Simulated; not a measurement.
**ZnGa2Te4: one candidate structure**

Aim: relax ZnGa2Te4 from this start, structure listed in a database for this formula (I-4, No. 82), and see where it ends.

Computed with an electronic-structure code (DFT PBE, scalar-relativistic, plane waves, PAW, unless a step's input says otherwise).

## 1. The starting structure

It takes space group I-4 (No. 82, tetragonal). Conventional cell: a = 6.014 Å, b = 6.014 Å, c = 11.923 Å, α = 90.00°, β = 90.00°, γ = 90.00°. Zn (site symmetry -4) is surrounded by 4 Te at 2.66 Å. Around Ga (site symmetry -4) lie 4 Te at 2.64 Å. Te (site symmetry 1) is surrounded by 2 Ga at 2.64 Å and 1 Zn at 2.66 Å.

As a file:

```cif
data_structure
_symmetry_space_group_name_H-M 'I-4'
_symmetry_Int_Tables_number 82
_cell_length_a 6.0137
_cell_length_b 6.0137
_cell_length_c 11.9234
_cell_angle_alpha 90.000
_cell_angle_beta 90.000
_cell_angle_gamma 90.000
_cell_volume 431.21
loop_
_atom_site_label
_atom_site_type_symbol
_atom_site_symmetry_multiplicity
_atom_site_Wyckoff_symbol
_atom_site_fract_x
_atom_site_fract_y
_atom_site_fract_z
_atom_site_occupancy
Zn1 Zn 2 a 0.00000 0.00000 0.00000 1
Ga1 Ga 2 b 0.50000 0.50000 0.00000 1
Ga2 Ga 2 d 0.50000 0.00000 0.25000 1
Te1 Te 8 g 0.76191 0.26506 0.13245 1
```

## 2. Quick check of gap, pressure and forces

Input file input.yaml:

```yaml
crystal:
  lattice:
    - [-3.0068657857, 3.0068657857, 5.9616955184]
    - [3.0068657857, -3.0068657857, 5.9616955184]
    - [3.0068657857, 3.0068657857, -5.9616955184]
  atoms:
    - { symbol: Zn, position: [0.0, 0.0, 0.0] }
    - { symbol: Ga, position: [0.5, 0.5, 0.0] }
    - { symbol: Ga, position: [0.25, 0.75, 0.5] }
    - { symbol: Te, position: [0.39751617, 0.8943658, 0.0269762] }
    - { symbol: Te, position: [0.1056342, 0.1326104, 0.50315037] }
    - { symbol: Te, position: [0.62946003, 0.60248383, 0.49684963] }
    - { symbol: Te, position: [0.8673896, 0.37053997, 0.9730238] }
basis:
  ecutwfc: 420
kpoints:
  mp_grid: { grid: [4, 4, 4] }
hamiltonian:
  xc: pbe
scf:
  occupations: { method: gaussian, width: 0.1 }
  lower_state_search: "off"
output:
  forces: true
  stress: true
  eigenvalues: true
```

Launch:

```bash
dft run input.yaml --threads 1 --pin off --max-ram 2560MiB --backend cpu --events-out ev --progress --plain --runs-dir out
```

Output:

```text
Warning: RAYON_NUM_THREADS=1 ignored (pool sized by the plan → 1); use --threads N
Engine: dft, aarch64-unknown-linux-gnu
Pseudopotentials: kind: paw
Pseudopotential: Zn, paw, valence charge 12, recommended cutoff 420 eV (normal), Zn.paw
Pseudopotential: Ga, paw, valence charge 13, recommended cutoff 420 eV (normal), Ga.paw
Pseudopotential: Te, paw, valence charge 16, recommended cutoff 420 eV (normal), Te.paw
Functional definition: PBE
  parameter kappa = 0.804
  parameter beta = 0.06672455060314922
  exchange = pbe_x(kappa = kappa, mu = beta*pi^2/3)
  correlation = pbe_c(beta = beta)
Crystal: 7 atoms, lattice volume = 215.605 Å³
Basis set: ecut = 420 eV, 4187 PW (Γ), exchange–correlation on 100×100×100 points (8 copies of the dense FFT grid, shifted against one another)
Bands: 62, of which v1, the nominal top of the filled ones, is band 51 counted from 1 (50 counted from 0)
Symmetry: 4 space group operations
Space group: I-4 (ITA 82), of the structure as read, at distance tolerance 6.0e-5 Å
k-points: 14 of 64 (time reversal used)
Non-local potential: Zn, projectors of the file, l = 0: 2, l = 1: 2, l = 2: 3, l = 3: 1
Non-local potential: Ga, projectors of the file, l = 0: 2, l = 1: 2, l = 2: 3, l = 3: 1
Non-local potential: Te, projectors of the file, l = 0: 2, l = 1: 2, l = 2: 2, l = 3: 2
PAW form: soft (Blöchl's): semilocal exchange-correlation on the pseudo side does not see the compensation charge
PAW one-centre angular grid: Zn, 590 points (default); XC on 64 Gauss nodes
PAW one-centre angular grid: Ga, 590 points (default); XC on 64 Gauss nodes
PAW one-centre angular grid: Te, 590 points (default); XC on 64 Gauss nodes
Initial density: superposition of atomic densities (neutral atoms: chi_scale 0, normalization atom), corrected by the library's trained network
Initial wavefunctions: pseudopotential atomic-orbital guess
Functional: x = pbe(κ = 0.804, μ = 0.2195149727645171), c = pbe(β = 0.06672455060314922)
SCF iter   1: F=—  HF=-38807.546787 eV  |F-HF|=—  |Δ(HF+E_count)|=         —  Δρ=8.56e-4  dr2=1.85e-3  ethr=1.77e-3  ⟨swp⟩=7.1  Hψ=3526  notcnv=0  defer=2
preconditioner: auto → Resta (q_TF=auto, 2.408 Å⁻¹)  ε∞=3.6  [insulator: Δε(μ)=1.133 eV  Ē_g=12.393 eV  σ=0.100 eV  W_gap=1.00  n_scr=60 (ndim 8)  ℏωp=19.9 eV  f_vac=0.072  D(μ)=0.00/eV (n_scr^D=0)  ε∞_Penn≈3.6]
SCF iter   2: F=—  HF=-38807.544054 eV  |F-HF|=—  |Δ(HF+E_count)|=   2.73e-3  Δρ=6.08e-4  dr2=7.05e-4  ethr=1.82e-6  ⟨swp⟩=2.8  Hψ=1738  notcnv=0  defer=2
SCF iter   3: F=—  HF=-38807.544086 eV  |F-HF|=—  |Δ(HF+E_count)|=   3.20e-5  Δρ=3.14e-4  dr2=2.03e-4  ethr=6.91e-7  ⟨swp⟩=2.0  Hψ=1229  notcnv=0
automatic band count: iteration 3 solves 60 bands in place of 62: the levels show a gap, and the empty bands left out lie too high to hold charge; the band table lists the bands solved (type scf.n_extra_bands for more)
SCF iter   4: F=—  HF=-38807.544267 eV  |F-HF|=—  |Δ(HF+E_count)|=   1.82e-4  Δρ=1.09e-4  dr2=2.98e-5  ethr=1.99e-7  ⟨swp⟩=2.0  Hψ=1516  notcnv=0
SCF iter   5: F=—  HF=-38807.544254 eV  |F-HF|=—  |Δ(HF+E_count)|=   1.36e-5  Δρ=5.84e-5  dr2=1.01e-5  ethr=2.93e-8  ⟨swp⟩=2.0  Hψ=1233  notcnv=0
SCF iter   6: F=—  HF=-38807.544257 eV  |F-HF|=—  |Δ(HF+E_count)|=   3.53e-6  Δρ=4.38e-5  dr2=2.57e-6  ethr=9.89e-9  ⟨swp⟩=2.6  Hψ=1326  notcnv=0
SCF iter   7: F=—  HF=-38807.544257 eV  |F-HF|=—  |Δ(HF+E_count)|=   3.89e-7  Δρ=1.19e-5  dr2=3.71e-7  ethr=2.52e-9  ⟨swp⟩=2.0  Hψ=1213  notcnv=0
SCF iter   8: F=-38807.544257 eV  HF=-38807.544257 eV  |F-HF|=8.24e-9  |Δ(HF+E_count)|=   3.52e-7  Δρ=2.48e-6  dr2=1.21e-8  ethr=9.80e-11  ⟨swp⟩=8.9  Hψ=3426  notcnv=0
SCF 1 converged in 8 iterations: F = -38807.544257 eV  dr2 = 1.21e-8
SCF converged after 8 iterations
Free energy (F): -38807.544257 eV
Harris-Foulkes:  -38807.544257 eV  (|F-HF|=8.24e-9)
Internal energy: -38807.544257 eV  (E = F + TS)
E sigma→0 (E₀):  -38807.544257 eV
Fermi energy:    7.451607 eV
--- Per-component energies (eV) ---
  E_band       = -1265.333462
  E_kinetic    = 1082.893181
  E_local      = -11938.969821  (includes V_loc(G=0)·N_el)
  E_nonlocal   = 222.857760
  E_hartree    = 6345.666131
  E_xc         = -770.874758
  E_vxc        = -582.173403  (∫ρ·V_xc dr)
  E_paw        = -24456.054633  (= ΣΔE_a)
  E_vpaw       = -2741.275721  (= ΣTr[D̂ρ^β])
  E_aug_tail   = -0.001298  (compensation charges beyond the density's cutoff)
  E_ewald      = -9293.060819
  E_smearing   = -0.000000  (= −TS)
  E_closure    = 0.000000  (closes the sum)
  Σ components = -38807.544257   (vs F -38807.544257, Δ=0.00e0)
--- Forces (eV/Å), atoms counted from 1 ---
  atom   1  Zn    -0.00000000     0.00000000     0.00000000
  atom   2  Ga    -0.00000000     0.00000000     0.00000000
  atom   3  Ga     0.00000000     0.00000000     0.00000000
  atom   4  Te     0.15603017     0.09681045     0.10418966
  atom   5  Te     0.09681045    -0.15603017    -0.10418966
  atom   6  Te    -0.09681045     0.15603017    -0.10418966
  atom   7  Te    -0.15603017    -0.09681045     0.10418966
  max |Σ_I F_I| component: 2.78e-17 eV/Å
--- Stress (GPa, compression-positive) ---
        1.455612      -0.000000      -0.000000
        0.000000       1.455612      -0.000000
       -0.000000      -0.000000       1.366506
  P = ⅓ Tr σ = 1.4259 GPa (14.259 kbar)
--- Band table (eV; the first three rows and the last of 14) ---
  k-point 0: bands = ["-29.4572", "-29.4566", "-29.4558", "-29.4558", "-29.4553", "-29.4547", "-29.4543", "-29.4543", "-29.3761", "-29.3754", "-29.3750", "-29.3750", "-29.3483", "-29.3478", "-29.3470", "-29.3470", "-29.3297", "-29.3290", "-29.3287", "-29.3287", "-7.9981", "-7.9947", "-7.9947", "-7.9549", "-7.9422", "-7.9422", "-7.9215", "-7.9192", "-7.9114", "-7.8973", "-5.1350", "-3.4883", "-3.4883", "-3.4780", "-0.0066", "0.1816", "0.1861", "0.1861", "0.2033", "0.3843", "1.3316", "3.2066", "3.4246", "3.8531", "3.8531", "4.1815", "4.8944", "4.8944", "6.8140", "6.8826", "6.8826", "8.0171", "8.6265", "9.0918", "10.7190", "10.7190", "10.8341", "10.8514", "11.7132", "11.7132"]
  k-point 1: bands = ["-29.4567", "-29.4564", "-29.4559", "-29.4558", "-29.4551", "-29.4548", "-29.4546", "-29.4545", "-29.3759", "-29.3754", "-29.3752", "-29.3751", "-29.3482", "-29.3476", "-29.3471", "-29.3471", "-29.3295", "-29.3290", "-29.3288", "-29.3288", "-8.0044", "-7.9909", "-7.9881", "-7.9575", "-7.9492", "-7.9424", "-7.9206", "-7.9183", "-7.9108", "-7.8973", "-4.8140", "-3.7606", "-3.7020", "-3.5037", "0.0950", "0.1312", "0.1760", "0.1860", "0.2119", "0.4944", "1.3198", "2.7422", "3.4703", "3.9078", "4.3310", "4.6613", "4.9951", "5.2960", "5.5505", "6.0209", "6.7413", "8.8933", "8.9573", "9.8451", "10.8137", "10.8715", "11.0781", "11.3031", "11.4753", "12.1093"]
  k-point 2: bands = ["-29.4565", "-29.4561", "-29.4561", "-29.4560", "-29.4552", "-29.4549", "-29.4547", "-29.4545", "-29.3757", "-29.3756", "-29.3752", "-29.3751", "-29.3482", "-29.3476", "-29.3472", "-29.3471", "-29.3293", "-29.3292", "-29.3289", "-29.3288", "-8.0081", "-7.9869", "-7.9816", "-7.9595", "-7.9593", "-7.9425", "-7.9199", "-7.9175", "-7.9102", "-7.8974", "-4.1784", "-4.1244", "-3.8645", "-3.7409", "0.0676", "0.1415", "0.1748", "0.1840", "0.2136", "0.8067", "0.9619", "2.1340", "3.5078", "3.8592", "4.2341", "5.4097", "5.5668", "5.7724", "6.2434", "6.2499", "6.4277", "8.0327", "8.3248", "9.6748", "10.7273", "11.2392", "11.4147", "11.5170", "11.7924", "12.0165"]
  k-point 13: bands = ["-29.4572", "-29.4571", "-29.4556", "-29.4556", "-29.4552", "-29.4545", "-29.4545", "-29.4543", "-29.3759", "-29.3756", "-29.3751", "-29.3751", "-29.3488", "-29.3473", "-29.3470", "-29.3470", "-29.3302", "-29.3287", "-29.3287", "-29.3284", "-7.9971", "-7.9971", "-7.9859", "-7.9697", "-7.9389", "-7.9389", "-7.9246", "-7.9150", "-7.9128", "-7.8973", "-4.4759", "-4.4469", "-3.5069", "-3.5069", "0.0410", "0.1335", "0.1677", "0.1677", "0.1916", "0.8287", "1.2513", "3.2917", "4.2612", "4.2983", "4.2983", "4.9052", "5.0433", "5.3680", "5.3680", "5.9460", "5.9460", "8.0997", "8.1783", "9.0632", "9.0632", "9.2933", "9.8145", "10.8128", "11.8718", "13.0108"]
```

It took 19 s on 1 thread of Arm Neoverse V1, shared host; peak memory 0.5 GiB.

From the probe: pressure 1.4 GPa, largest force 0.21 eV/Å, gap on this mesh 1.13 eV. By this gap the next run takes a mesh of 6×6×6 and a smearing of 0.02 eV.

[end of part 1 of 3]
